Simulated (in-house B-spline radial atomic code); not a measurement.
**U¹⁷⁺: binding energies from hole states**

Aim: the cost of two holes at once in U¹⁷⁺, against the sum of the two single holes.

The numbers are computed with in-house B-spline radial atomic code version 1 (Dirac-Hartree-Fock, average of configuration, Fermi nucleus, basis-set limit), except any that are marked as measured or tabulated.

### Step 1. The atom as given

```
element       : uranium (Z = 92)
charge        : +17
electrons     : 75
configuration : [Xe] 4f14 5d7
Hamiltonian   : Dirac-Coulomb
nucleus       : Fermi, rms radius 5.857 fm
```

Outer shells as boxes (Hund's rule):

[Xe] 4f14 5d7
```
[Xe] core
4f [↑↓][↑↓][↑↓][↑↓][↑↓][↑↓][↑↓]
5d [↑↓][↑↓][↑ ][↑ ][↑ ]
```

The boxes draw the filling by Hund's rule, which heavy ions in jj coupling don't follow; these runs average over all states of the configuration.

Settings of the run:

```ini
Z = 92
electrons = 75.0
configuration = [Xe] 4f14 5d7
hamiltonian = dirac
method = hf
spin_polarised = False
nucleus = fermi
rms_radius = 5.8571
mass_number = 238
atomic_mass = 238.050786936
speed_of_light = 137.035999084
```

This reference run was done before. Its total energy is -27962.818292 hartree, and its levels are (the highest eight at most):

| orbital | occupation | energy (eV) | <r> (bohr) |
| --- | --- | --- | --- |
| 4d5/2 | 6 | -1085.56 | 0.3603 |
| 4f5/2 | 6 | -734.29 | 0.3486 |
| 4f7/2 | 8 | -722.96 | 0.3538 |
| 5s1/2 | 2 | -647.47 | 0.6586 |
| 5p1/2 | 2 | -577.93 | 0.6799 |
| 5p3/2 | 4 | -518.07 | 0.7435 |
| 5d3/2 | 2.8 | -413.67 | 0.8024 |
| 5d5/2 | 4.2 | -403.94 | 0.8227 |

Single holes known from earlier runs (ΔSCF): 1s 116676.1 eV, 2s 22212.1 eV, 2p1/2 21396.8 eV, 4s 1790.24 eV, 4p1/2 1623.40 eV, 4d5/2 1077.89 eV, 4f7/2 714.84 eV, 5d 406.94 eV.

### Step 2. The 4f7/2 and 5d holes

In configurations, a minus sign after the shell means j = l − 1/2 and a plus sign j = l + 1/2; the count of electrons follows.

Settings: those of step 1 with these lines changed.

```diff
@@ -1,4 +1,4 @@
 Z = 92
-electrons = 75.0
-configuration = [Xe] 4f14 5d7
+electrons = 73.0
+configuration = 1s2 2s2 2p6 3s2 3p6 3d10 4s2 4p6 4d10 4f-6 4f+7 5s2 5p6 5d6
 hamiltonian = dirac
```

The program writes no log. Results of the run, from its result record (rounded, main fields):

```text
{
  "status": "converged",
  "iterations": 9,
  "energy [hartree]": {"total": -27920.3859166, "kinetic": 34148.7672914, "nuclear": -70900.7506528, "coulomb": 9278.88214569, "exact_exchange": -447.284700809},
  "breit [hartree]": {"gaunt": 41.96773, "retardation": -4.422503, "frequency_dependence": -1.004925},
  "qed [hartree]": {"self_energy": 33.87457, "uehling": -8.438697, "wichmann_kroll": 0.449547},
  "total_with_corrections [hartree]": -27857.9234472,
  "orbitals [hartree, bohr; first row names the columns]": [
    ["name", "occ", "eps", "<r>"],
    ["1s1/2", 2.0, -4294.6915, 0.013658],
    ["2s1/2", 2.0, -821.74245, 0.056529],
    ["2p1/2", 2.0, -791.98081, 0.045833],
    ["2p3/2", 4.0, -651.17902, 0.05602],
    ["3s1/2", 2.0, -222.11854, 0.14699],
    ["3p1/2", 2.0, -208.64139, 0.13823],
    ["3p3/2", 4.0, -175.80453, 0.15643],
    ["3d3/2", 4.0, -154.56889, 0.13514],
    ["3d5/2", 6.0, -147.90709, 0.14048],
    ["4s1/2", 2.0, -69.333806, 0.31843],
    ["4p1/2", 2.0, -63.230569, 0.31675],
    ["4p3/2", 4.0, -54.419103, 0.35096],
    ["4d3/2", 4.0, -44.659129, 0.34744],
    ["4d5/2", 6.0, -42.931902, 0.35793],
    ["4f5/2", 6.0, -30.175478, 0.34412],
    ["4f7/2", 7.0, -29.716676, 0.34919],
    ["5s1/2", 2.0, -26.280294, 0.64801],
    ["5p1/2", 2.0, -23.67152, 0.66705],
    ["5p3/2", 4.0, -21.350737, 0.7277],
    ["5d3/2", 2.4, -17.465403, 0.77818],
    ["5d5/2", 3.6, -17.072383, 0.79726]
  ],
  "sum_r [bohr^k]": {"-1": 770.8092, "1": 24.03489, "2": 13.22827},
  "energy_minus_base [hartree]": 42.4323756,
  "energy_minus_base_with_corrections [hartree]": 42.4392368
}
```

Run time: 1.1 s. Hardware: 1 thread, shared host.

energy_minus_base is the energy less that of the reference run.

### Step 3. The 2p1/2 and 4d5/2 holes

Settings: those of step 2 with these lines changed.

```diff
@@ -2,3 +2,3 @@
 electrons = 73.0
-configuration = 1s2 2s2 2p6 3s2 3p6 3d10 4s2 4p6 4d10 4f-6 4f+7 5s2 5p6 5d6
+configuration = 1s2 2s2 2p-1 2p+4 3s2 3p6 3d10 4s2 4p6 4d-4 4d+5 4f14 5s2 5p6 5d7
 hamiltonian = dirac
```

Result record:

```text
{
  "status": "converged",
  "iterations": 9,
  "energy [hartree]": {"total": -27134.4431265, "kinetic": 32958.2132069, "nuclear": -68681.2614421, "coulomb": 9009.86966933, "exact_exchange": -421.264560604},
  "breit [hartree]": {"gaunt": 37.9198, "retardation": -4.016878, "frequency_dependence": -1.018378},
  "qed [hartree]": {"self_energy": 33.69276, "uehling": -8.377066, "wichmann_kroll": 0.4453322},
  "total_with_corrections [hartree]": -27075.7592022,
  "orbitals [hartree, bohr; first row names the columns]": [
    ["name", "occ", "eps", "<r>"],
    ["1s1/2", 2.0, -4316.091, 0.013647],
    ["2s1/2", 2.0, -832.69713, 0.056298],
    ["2p1/2", 1.0, -806.68252, 0.045777],
    ["2p3/2", 4.0, -663.09663, 0.055671],
    ["3s1/2", 2.0, -226.34244, 0.14586],
    ["3p1/2", 2.0, -213.01945, 0.13687],
    ["3p3/2", 4.0, -179.87481, 0.15487],
    ["3d3/2", 4.0, -158.94546, 0.13346],
    ["3d5/2", 6.0, -152.23599, 0.13884],
    ["4s1/2", 2.0, -70.73602, 0.31531],
    ["4p1/2", 2.0, -64.676767, 0.31319],
    ["4p3/2", 4.0, -55.637533, 0.34674],
    ["4d3/2", 4.0, -45.930775, 0.34211],
    ["4d5/2", 5.0, -44.253779, 0.35053],
    ["4f5/2", 6.0, -31.156355, 0.33748],
    ["4f7/2", 8.0, -30.615618, 0.34243],
    ["5s1/2", 2.0, -26.748636, 0.64044],
    ["5p1/2", 2.0, -24.134461, 0.65831],
    ["5p3/2", 4.0, -21.758063, 0.7177],
    ["5d3/2", 2.8, -17.781019, 0.76542],
    ["5d5/2", 4.2, -17.37043, 0.786]
  ],
  "sum_r [bohr^k]": {"-1": 746.6837, "1": 24.40225, "2": 13.50235},
  "energy_minus_base [hartree]": 828.375166,
  "energy_minus_base_with_corrections [hartree]": 824.603482
}
```

Wall time 1.1 s (1 thread, shared host).

### Step 4. The 2s and 4p1/2 holes

Settings of the run:

```ini
Z = 92
electrons = 73.0
configuration = 1s2 2s1 2p6 3s2 3p6 3d10 4s2 4p-1 4p+4 4d10 4f14 5s2 5p6 5d7
hamiltonian = dirac
method = hf
spin_polarised = False
nucleus = fermi
rms_radius = 5.8571
mass_number = 238
atomic_mass = 238.050786936
speed_of_light = 137.035999084
```

Result record:

```text
{
  "status": "converged",
  "iterations": 9,
  "energy [hartree]": {"total": -27084.1854968, "kinetic": 32859.3681812, "nuclear": -68549.338669, "coulomb": 9024.71055604, "exact_exchange": -418.925565029},
  "breit [hartree]": {"gaunt": 39.40929, "retardation": -4.182688, "frequency_dependence": -1.046446},
  "qed [hartree]": {"self_energy": 31.80406, "uehling": -7.913888, "wichmann_kroll": 0.4228359},
  "total_with_corrections [hartree]": -27025.6571383,
  "orbitals [hartree, bohr; first row names the columns]": [
    ["name", "occ", "eps", "<r>"],
    ["1s1/2", 2.0, -4311.6785, 0.013657],
    ["2s1/2", 1.0, -833.13623, 0.056486],
    ["2p1/2", 2.0, -803.21364, 0.04563],
    ["2p3/2", 4.0, -661.03171, 0.05576],
    ["3s1/2", 2.0, -226.06439, 0.14593],
    ["3p1/2", 2.0, -213.16932, 0.13714],
    ["3p3/2", 4.0, -179.79138, 0.15502],
    ["3d3/2", 4.0, -159.1574, 0.13343],
    ["3d5/2", 6.0, -152.31232, 0.13881],
    ["4s1/2", 2.0, -70.556879, 0.31558],
    ["4p1/2", 1.0, -64.876428, 0.31424],
    ["4p3/2", 4.0, -55.724349, 0.34679],
    ["4d3/2", 4.0, -45.804597, 0.34215],
    ["4d5/2", 6.0, -44.30611, 0.35201],
    ["4f5/2", 6.0, -31.199578, 0.33687],
    ["4f7/2", 8.0, -30.814004, 0.34169],
    ["5s1/2", 2.0, -26.734219, 0.64063],
    ["5p1/2", 2.0, -24.111092, 0.6576],
    ["5p3/2", 4.0, -21.76028, 0.71762],
    ["5d3/2", 2.8, -17.784181, 0.76505],
    ["5d5/2", 4.2, -17.389786, 0.78361]
  ],
  "sum_r [bohr^k]": {"-1": 745.2405, "1": 24.41911, "2": 13.51828},
  "energy_minus_base [hartree]": 878.632795,
  "energy_minus_base_with_corrections [hartree]": 874.705546
}
```

Run time: 1.1 s. Hardware: 1 thread, shared host.

### Step 5. The 2s and 4s holes

Settings: those of step 4 with these lines changed.

```diff
@@ -2,3 +2,3 @@
 electrons = 73.0
-configuration = 1s2 2s1 2p6 3s2 3p6 3d10 4s2 4p-1 4p+4 4d10 4f14 5s2 5p6 5d7
+configuration = 1s2 2s1 2p6 3s2 3p6 3d10 4s1 4p6 4d10 4f14 5s2 5p6 5d7
 hamiltonian = dirac
```

Result record:

```text
{
  "status": "converged",
  "iterations": 14,
  "energy [hartree]": {"total": -27078.2246184, "kinetic": 32850.886382, "nuclear": -68536.6263157, "coulomb": 9026.07736597, "exact_exchange": -418.562050693},
  "breit [hartree]": {"gaunt": 39.48024, "retardation": -4.190676, "frequency_dependence": -1.043418},
  "qed [hartree]": {"self_energy": 31.68348, "uehling": -7.88482, "wichmann_kroll": 0.4214553},
  "total_with_corrections [hartree]": -27019.7233328,
  "orbitals [hartree, bohr; first row names the columns]": [
    ["name", "occ", "eps", "<r>"],
    ["1s1/2", 2.0, -4311.4752, 0.013658],
    ["2s1/2", 1.0, -826.75349, 0.057402],
    ["2p1/2", 2.0, -803.20299, 0.045626],
    ["2p3/2", 4.0, -660.94324, 0.055763],
    ["3s1/2", 2.0, -225.94961, 0.14613],
    ["3p1/2", 2.0, -213.23787, 0.13701],
    ["3p3/2", 4.0, -179.74384, 0.15503],
    ["3d3/2", 4.0, -159.15317, 0.13344],
    ["3d5/2", 6.0, -152.27727, 0.13882],
    ["4s1/2", 1.0, -77.211292, 0.31557],
    ["4p1/2", 2.0, -64.557051, 0.31313],
    ["4p3/2", 4.0, -55.558122, 0.3471],
    ["4d3/2", 4.0, -45.960605, 0.34188],
    ["4d5/2", 6.0, -44.246969, 0.35217],
    ["4f5/2", 6.0, -31.247232, 0.33682],
    ["4f7/2", 8.0, -30.787998, 0.34179],
    ["5s1/2", 2.0, -26.703276, 0.64013],
    ["5p1/2", 2.0, -24.145038, 0.65799],
    ["5p3/2", 4.0, -21.748495, 0.71782],
    ["5d3/2", 2.8, -17.793433, 0.76484],
    ["5d5/2", 4.2, -17.385284, 0.78375]
  ],
  "sum_r [bohr^k]": {"-1": 745.1017, "1": 24.41887, "2": 13.51971},
  "energy_minus_base [hartree]": 884.593674,
  "energy_minus_base_with_corrections [hartree]": 880.639351
}
```

It took 1.5 s on 1 thread, shared host.

Radial density 4πr²n(r) and radial functions P(r) = rR(r):

| r (bohr) | 4πr²n | 2s1/2 | 4s1/2 | 5d5/2 |
| --- | --- | --- | --- | --- |
| 0.00133 | 30.71 | 1.3987 | 0.2243 | 0.0000 |
| 0.00198 | 49.37 | 1.7453 | 0.2783 | 0.0001 |
| 0.00296 | 75.14 | 2.0940 | 0.3307 | 0.0004 |
| 0.00443 | 105.0 | 2.3482 | 0.3641 | 0.0012 |
| 0.00662 | 129.7 | 2.3363 | 0.3478 | 0.0036 |
| 0.00989 | 137.3 | 1.8141 | 0.2392 | 0.0105 |
| 0.0148 | 128.0 | 0.5395 | 0.0018 | 0.0295 |
| 0.0221 | 128.7 | -1.4440 | -0.3273 | 0.0765 |
| 0.0330 | 154.9 | -3.4809 | -0.5407 | 0.1782 |
| 0.0493 | 155.3 | -4.3045 | -0.2439 | 0.3520 |
| 0.0737 | 135.3 | -3.1666 | 0.7167 | 0.5297 |
| 0.110 | 170.9 | -1.2226 | 1.3908 | 0.4626 |
| 0.165 | 131.1 | -0.2300 | 0.2439 | -0.1073 |
| 0.246 | 116.6 | -0.1787 | -1.7577 | -0.7448 |
| 0.368 | 96.27 | -0.1679 | -1.8320 | -0.3740 |
| 0.550 | 40.99 | -0.0562 | -0.6043 | 0.8956 |
| 0.822 | 24.56 | -0.0068 | -0.0657 | 1.3074 |
| 1.23 | 2.964 | -0.0005 | -0.0033 | 0.5612 |
| 1.84 | 0.03098 | 0.0000 | -0.0001 | 0.0657 |
| 2.74 | 1.076e-05 | 0.0000 | 0.0000 | 0.0013 |

On the record's full grid the radial density has clear maxima near r = 0.0099, 0.040, 0.11, 0.30 bohr.

X-ray form factor of the spherical density:

| sinθ/λ (1/Å) | f (electrons) |
| --- | --- |
| 0 | 73.000 |
| 0.1 | 72.017 |
| 0.2 | 69.226 |
| 0.3 | 65.049 |
| 0.4 | 60.054 |
| 0.6 | 49.744 |
| 0.8 | 41.126 |
| 1 | 34.656 |
| 1.4 | 25.572 |
| 1.8 | 19.302 |
| 2.5 | 13.602 |
| 4 | 8.244 |
| 6 | 4.791 |

### Step 6. The 1s and 1s holes

Settings: those of step 5 with these lines changed.

```diff
@@ -2,3 +2,3 @@
 electrons = 73.0
-configuration = 1s2 2s1 2p6 3s2 3p6 3d10 4s1 4p6 4d10 4f14 5s2 5p6 5d7
+configuration = 2s2 2p6 3s2 3p6 3d10 4s2 4p6 4d10 4f14 5s2 5p6 5d7
 hamiltonian = dirac
```

Result record:

```text
{
  "status": "converged",
  "iterations": 10,
  "energy [hartree]": {"total": -19323.7158896, "kinetic": 22549.8774247, "nuclear": -50162.5249358, "coulomb": 8665.20970342, "exact_exchange": -376.278081915},
  "breit [hartree]": {"gaunt": 14.43, "retardation": -1.464366, "frequency_dependence": -0.06893553},
  "qed [hartree]": {"self_energy": 8.566471, "uehling": -1.76354, "wichmann_kroll": 0.09383968},
  "total_with_corrections [hartree]": -19303.8922728,
  "orbitals [hartree, bohr; first row names the columns]": [
    ["name", "occ", "eps", "<r>"],
    ["2s1/2", 2.0, -853.19263, 0.055565],
    ["2p1/2", 2.0, -833.92569, 0.044576],
    ["2p3/2", 4.0, -681.75311, 0.05481],
    ["3s1/2", 2.0, -231.44329, 0.14399],
    ["3p1/2", 2.0, -219.98544, 0.13434],
    ["3p3/2", 4.0, -184.36849, 0.1526],
    ["3d3/2", 4.0, -162.91517, 0.13133],
    ["3d5/2", 6.0, -155.59782, 0.13682],
    ["4s1/2", 2.0, -71.969002, 0.31144],
    ["4p1/2", 2.0, -66.259832, 0.30768],
    ["4p3/2", 4.0, -56.714509, 0.34199],
    ["4d3/2", 4.0, -46.628855, 0.3374],
    ["4d5/2", 6.0, -44.811495, 0.34796],
    ["4f5/2", 6.0, -31.334585, 0.33394],
    ["4f7/2", 8.0, -30.855459, 0.33904],
    ["5s1/2", 2.0, -27.008906, 0.63449],
    ["5p1/2", 2.0, -24.477338, 0.64957],
    ["5p3/2", 4.0, -21.971732, 0.71078],
    ["5d3/2", 2.8, -17.904982, 0.75914],
    ["5d5/2", 4.2, -17.47894, 0.77865]
  ],
  "sum_r [bohr^k]": {"-1": 545.2763, "1": 24.49951, "2": 13.37624},
  "energy_minus_base [hartree]": 8639.1024,
  "energy_minus_base_with_corrections [hartree]": 8596.47041
}
```

Run time: 1.1 s. Hardware: 1 thread, shared host.

### Step 7. Results

| two holes | ΔSCF (eV) | less the two single holes (eV) |
| --- | --- | --- |
| 4f7/2 and 5d | 1154.64 | 32.87 |
| 2p1/2 and 4d5/2 | 22541.2 | 66.50 |
| 2s and 4p1/2 | 23908.8 | 73.34 |
| 2s and 4s | 24071.0 | 68.70 |
| 1s and 1s | 235082.0 | 1729.71 |

**Reading.** Two holes cost more than the sum of each, because the second electron leaves a more charged ion. The excess runs from 32.9 eV (4f7/2 and 5d) to 1729.7 eV (1s and 1s); it tends to be largest where both holes are compact. Two partly filled shells share a symmetry and can mix in the average, which may lower the energy, in these hole states: 2p1/2 and 4d5/2; 2s and 4s; 4d5/2. Values are for the free ion, measured from the vacuum level.
